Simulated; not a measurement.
# BeS: energies, forces and stress near the listed structure, part 2 of 2

How do energy, forces, pressure and gap of BeS change under moves of single atoms, further strains and shifts, swapped elements, distortions that keep the symmetry? Each case is one self-consistent run.

DFT PBE, scalar-relativistic, plane waves, PAW.

## Step 7: One element swapped, cell strained: Be → Mg

The COD entry's cell or inner coordinates are ideal or old and differ from later refinements, so a difference from it is no clean test against experiment.

Input file input.yaml:

```yaml
crystal:
  lattice:
    - [0.0, 2.6775489104, 2.6775489104]
    - [2.6775489104, 0.0, 2.6775489104]
    - [2.6775489104, 2.6775489104, 0.0]
  atoms:
    - { symbol: Mg, position: [0.0, 0.0, 0.0] }
    - { symbol: S, position: [0.75, 0.75, 0.75] }
basis:
  ecutwfc: 420
kpoints:
  mp_grid: { grid: [8, 8, 8] }
hamiltonian:
  xc: pbe
scf:
  occupations: { method: gaussian, width: 0.02 }
output:
  forces: true
  stress: true
  eigenvalues: true
  populations: true
```

Command:

```sh
$ dft run input.yaml --threads 1 --pin off --max-ram 1331MiB --backend cpu --events-out ev --progress --plain --runs-dir out
```

The program printed (excerpt; [...] marks lines left out):

```text
Warning: RAYON_NUM_THREADS=1 ignored (pool sized by the plan → 1); use --threads N
[...]
Pseudopotentials: kind: paw
Pseudopotential: Mg, paw, valence charge 10, recommended cutoff 420 eV (normal), Mg.paw
Pseudopotential: S, paw, valence charge 6, recommended cutoff 420 eV (normal), S.paw
Functional definition: PBE
[...]
Crystal: 2 atoms, lattice volume = 38.392 Å³
Basis set: ecut = 420 eV, 749 PW (Γ), exchange–correlation on 54×54×54 points (8 copies of the dense FFT grid, shifted against one another)
Bands: 12, of which v1, the nominal top of the filled ones, is band 8 counted from 1 (7 counted from 0)
Symmetry: 24 space group operations
Space group: F-43m (ITA 216), of the structure as read, at distance tolerance 3.4e-5 Å
k-points: 29 of 512 (time reversal used)
[...]
SCF iter   1: F=—  HF=-2828.408805 eV  |F-HF|=—  |Δ(HF+E_count)|=         —  Δρ=6.39e-4  dr2=1.55e-4  ethr=1.77e-3  ⟨swp⟩=6.2  Hψ=2327  notcnv=0
[...]
SCF iter   6: F=-2828.407778 eV  HF=-2828.407778 eV  |F-HF|=5.34e-9  |Δ(HF+E_count)|=   2.20e-9  Δρ=5.11e-6  dr2=4.54e-9  ethr=2.82e-10  ⟨swp⟩=2.7  Hψ=1160  notcnv=0
[...]
SCF converged after 6 iterations
Free energy (F): -2828.407778 eV
[...]
E sigma→0 (E₀):  -2828.407778 eV
Fermi energy:    6.499552 eV
[...]
--- Forces (eV/Å), atoms counted from 1 ---
  atom   1  Mg    -0.00000000     0.00000000    -0.00000000
  atom   2  S      0.00000000    -0.00000000    -0.00000000
[...]
--- Stress (GPa, compression-positive) ---
       14.949167      -0.000000      -0.000000
       -0.000000      14.949167       0.000000
       -0.000000       0.000000      14.949167
  P = ⅓ Tr σ = 14.9492 GPa (149.492 kbar)
--- Band table (eV; the first three rows and the last of 29) ---
  k-point 0: bands = ["-68.6596", "-35.4156", "-35.4156", "-35.4156", "-7.2392", "4.6516", "4.6516", "4.6516", "9.0017", "12.9879", "12.9879", "12.9879"]
[...]
--- Löwdin populations: 2 sites ---
  site symbol       q [e]
     0     Mg      8.5664
     1      S      7.3222
  spilling = 0.006960 (of n_electrons = 16.000000)
```

Run time: 3.9 s. Hardware: 1 thread of an x86-64 CPU, shared host; peak memory 0.31 GiB.

Per atom:

| atom | Löwdin electrons |
| --- | --- |
| Mg1 | 8.57 |
| S2 | 7.32 |

## Step 8: A change within the space group

What differs from the listed cell: strain xx, yy, zz, yz, xz, xy = +4.7, +4.7, +4.7, +0.0, +0.0, +0.0 %.

Input file input.yaml:

```yaml
crystal:
  lattice:
    - [0.0, 2.53967825, 2.53967825]
    - [2.53967825, 0.0, 2.53967825]
    - [2.53967825, 2.53967825, 0.0]
  atoms:
    - { symbol: Be, position: [0.0, 0.0, 0.0] }
    - { symbol: S, position: [0.75, 0.75, 0.75] }
basis:
  ecutwfc: 420
kpoints:
  mp_grid: { grid: [8, 8, 8] }
hamiltonian:
  xc: pbe
scf:
  occupations: { method: gaussian, width: 0.02 }
output:
  forces: true
  stress: true
  eigenvalues: true
```

Command:

```sh
$ dft run input.yaml --threads 1 --pin off --max-ram 1331MiB --backend cpu --events-out ev --progress --plain --runs-dir out
```

The program printed (excerpt; [...] marks lines left out):

```text
Warning: RAYON_NUM_THREADS=1 ignored (pool sized by the plan → 1); use --threads N
[...]
[... 4 set-up lines as earlier in the session ...]
[...]
Crystal: 2 atoms, lattice volume = 32.762 Å³
Basis set: ecut = 420 eV, 645 PW (Γ), exchange–correlation on 50×50×50 points (8 copies of the dense FFT grid, shifted against one another)
Bands: 8, of which v1, the nominal top of the filled ones, is band 4 counted from 1 (3 counted from 0)
[... 1 set-up line as earlier in the session ...]
Space group: F-43m (ITA 216), of the structure as read, at distance tolerance 3.2e-5 Å
k-points: 29 of 512 (time reversal used)
[...]
SCF iter   1: F=—  HF=-996.848195 eV  |F-HF|=—  |Δ(HF+E_count)|=         —  Δρ=4.63e-4  dr2=2.84e-5  ethr=1.77e-3  ⟨swp⟩=5.8  Hψ=1934  notcnv=0
[...]
SCF iter   6: F=-996.848226 eV  HF=-996.848226 eV  |F-HF|=5.17e-8  |Δ(HF+E_count)|=   3.10e-7  Δρ=1.27e-5  dr2=7.27e-8  ethr=1.25e-9  ⟨swp⟩=3.0  Hψ=847  notcnv=0
[...]
SCF converged after 6 iterations
Free energy (F): -996.848226 eV
[...]
E sigma→0 (E₀):  -996.848226 eV
Fermi energy:    5.542289 eV
[...]
--- Forces (eV/Å), atoms counted from 1 ---
  atom   1  Be    -0.00000000     0.00000000    -0.00000000
  atom   2  S      0.00000000     0.00000000    -0.00000000
[...]
--- Stress (GPa, compression-positive) ---
       -9.014273      -0.000000      -0.000000
        0.000000      -9.014273       0.000000
       -0.000000       0.000000      -9.014273
  P = ⅓ Tr σ = -9.0143 GPa (-90.143 kbar)
--- Band table (eV; the first three rows and the last of 29) ---
  k-point 0: bands = ["-8.9836", "3.8547", "3.8547", "3.8547", "8.6287", "9.5246", "9.5246", "9.5246"]
[...]
```

It took 2.1 s on 1 thread of an x86-64 CPU, shared host; peak memory 0.29 GiB.

## Step 9: Substitution of an element, cell strained: S → Te, first probe

What differs from the listed cell: Te takes all sites of S, and lengths are scaled by 1.099 as a first guess of the size; strain xx, yy, zz, yz, xz, xy = -1.3, -1.3, -1.3, +0.0, +0.0, +0.0 %.

Input file input.yaml:

```yaml
crystal:
  lattice:
    - [0.0, 2.6297562866, 2.6297562866]
    - [2.6297562866, 0.0, 2.6297562866]
    - [2.6297562866, 2.6297562866, 0.0]
  atoms:
    - { symbol: Be, position: [0.0, 0.0, 0.0] }
    - { symbol: Te, position: [0.75, 0.75, 0.75] }
basis:
  ecutwfc: 420
kpoints:
  mp_grid: { grid: [6, 6, 6] }
hamiltonian:
  xc: pbe
scf:
  occupations: { method: gaussian, width: 0.1 }
output:
  forces: true
  stress: true
  eigenvalues: true
```

Command:

```sh
$ dft run input.yaml --threads 1 --pin off --max-ram 1331MiB --backend cpu --events-out ev --progress --plain --runs-dir out
```

The program printed (excerpt; [...] marks lines left out):

```text
[...]
SCF converged after 6 iterations
Free energy (F): -7072.978076 eV
[...]
E sigma→0 (E₀):  -7072.978076 eV
Fermi energy:    11.197964 eV
[...]
--- Forces (eV/Å), atoms counted from 1 ---
  atom   1  Be    -0.00000000     0.00000000    -0.00000000
  atom   2  Te    -0.00000000     0.00000000     0.00000000
[...]
--- Stress (GPa, compression-positive) ---
       19.573078      -0.000000      -0.000000
       -0.000000      19.573078       0.000000
       -0.000000       0.000000      19.573078
  P = ⅓ Tr σ = 19.5731 GPa (195.731 kbar)
--- Band table (eV; the first three rows and the last of 16) ---
  k-point 0: bands = ["-26.2680", "-26.2680", "-26.2680", "-26.2401", "-26.2401", "-3.3594", "10.4946", "10.4946", "10.4946", "13.8904", "13.8904", "13.8904", "15.9520"]
[...]
```

It took 2.4 s on 1 thread of an x86-64 CPU, shared host; peak memory 0.3 GiB.

## Step 10: Substitution of an element, cell strained: S → Te

input.yaml, as its differences from that of step 9:

```diff
@@ -11,3 +11,3 @@
 kpoints:
-  mp_grid: { grid: [6, 6, 6] }
+  mp_grid: { grid: [10, 10, 10] }
 hamiltonian:
@@ -15,3 +15,3 @@
 scf:
-  occupations: { method: gaussian, width: 0.1 }
+  occupations: { method: gaussian, width: 0.02 }
 output:
```

Command:

```sh
$ dft run input.yaml --threads 1 --pin off --max-ram 1331MiB --backend cpu --events-out ev --progress --plain --runs-dir out
```

The program printed (excerpt; [...] marks lines left out):

```text
Warning: RAYON_NUM_THREADS=1 ignored (pool sized by the plan → 1); use --threads N
[...]
[... 2 set-up lines as earlier in the session ...]
Pseudopotential: Te, paw, valence charge 16, recommended cutoff 420 eV (normal), Te.paw
[... 1 set-up line as earlier in the session ...]
[...]
Crystal: 2 atoms, lattice volume = 36.373 Å³
Basis set: ecut = 420 eV, 725 PW (Γ), exchange–correlation on 50×50×50 points (8 copies of the dense FFT grid, shifted against one another)
Bands: 13, of which v1, the nominal top of the filled ones, is band 9 counted from 1 (8 counted from 0)
[... 1 set-up line as earlier in the session ...]
Space group: F-43m (ITA 216), of the structure as read, at distance tolerance 3.3e-5 Å
k-points: 47 of 1000 (time reversal used)
[...]
SCF iter   1: F=—  HF=-7072.987700 eV  |F-HF|=—  |Δ(HF+E_count)|=         —  Δρ=9.07e-4  dr2=3.28e-4  ethr=1.77e-3  ⟨swp⟩=6.5  Hψ=3926  notcnv=0
[...]
SCF iter   6: F=-7072.987531 eV  HF=-7072.987531 eV  |F-HF|=1.77e-8  |Δ(HF+E_count)|=   5.25e-8  Δρ=5.71e-6  dr2=1.71e-8  ethr=5.56e-10  ⟨swp⟩=6.0  Hψ=2703  notcnv=0
[...]
SCF converged after 6 iterations
Free energy (F): -7072.987531 eV
[...]
E sigma→0 (E₀):  -7072.987531 eV
Fermi energy:    11.195592 eV
[...]
--- Forces (eV/Å), atoms counted from 1 ---
  atom   1  Be    -0.00000000     0.00000000    -0.00000000
  atom   2  Te    -0.00000000     0.00000000     0.00000000
[...]
--- Stress (GPa, compression-positive) ---
       19.491558      -0.000000      -0.000000
       -0.000000      19.491558       0.000000
       -0.000000       0.000000      19.491558
  P = ⅓ Tr σ = 19.4916 GPa (194.916 kbar)
--- Band table (eV; the first three rows and the last of 47) ---
  k-point 0: bands = ["-26.2748", "-26.2748", "-26.2748", "-26.2469", "-26.2469", "-3.3623", "10.4916", "10.4916", "10.4916", "13.8888", "13.8888", "13.8888", "15.9488"]
[...]
```

Run time: 4.5 s. Hardware: 1 thread of an x86-64 CPU, shared host; peak memory 0.33 GiB.

## Step 11: Summary of results

What follows sums up all 2 parts.

| step | case | energy (meV/atom) | pressure (GPa) | largest force (eV/Å) | gap on the mesh (eV) |
| --- | --- | --- | --- | --- | --- |
| 2 | one atom moved | +0.0 | 2.0 | 0.78 | 2.81 |
| 3 | a change within a subgroup | -13.7 | -2.7 | 0.00 | 3.15 |
| 4 | one atom moved | +31.9 | 2.8 | 1.35 | 2.63 |
| 5 | a distortion that keeps the symmetry | -17.0 | -1.6 | 0.00 | 3.18 |
| 7 | one element swapped, cell strained: Be → Mg | n/a | 14.9 | 0.00 | 3.70 |
| 8 | a change within the space group | +40.3 | -9.0 | 0.00 | 3.38 |
| 10 | substitution of an element, cell strained: S → Te | n/a | 19.5 | 0.00 | 1.41 |

Energies are counted from step 2, with the smearing taken to zero. Other atoms or functionals have another zero of energy (n/a). 

Among the distorted cells of the listed formula and level the largest force, 1.35 eV/Å, comes in step 4, shared by 2 atoms. Among the distorted cells of the listed formula and level the gap runs from 2.63 eV to 3.38 eV. These runs have no spin-orbit coupling; with Te it would split and shift bands.

The gaps are Kohn-Sham values of a semilocal functional, not quasiparticle or optical gaps. Such gaps usually fall short of the measured ones; spin-orbit coupling, left out here, narrows gaps with Te, so the two errors partly cancel.
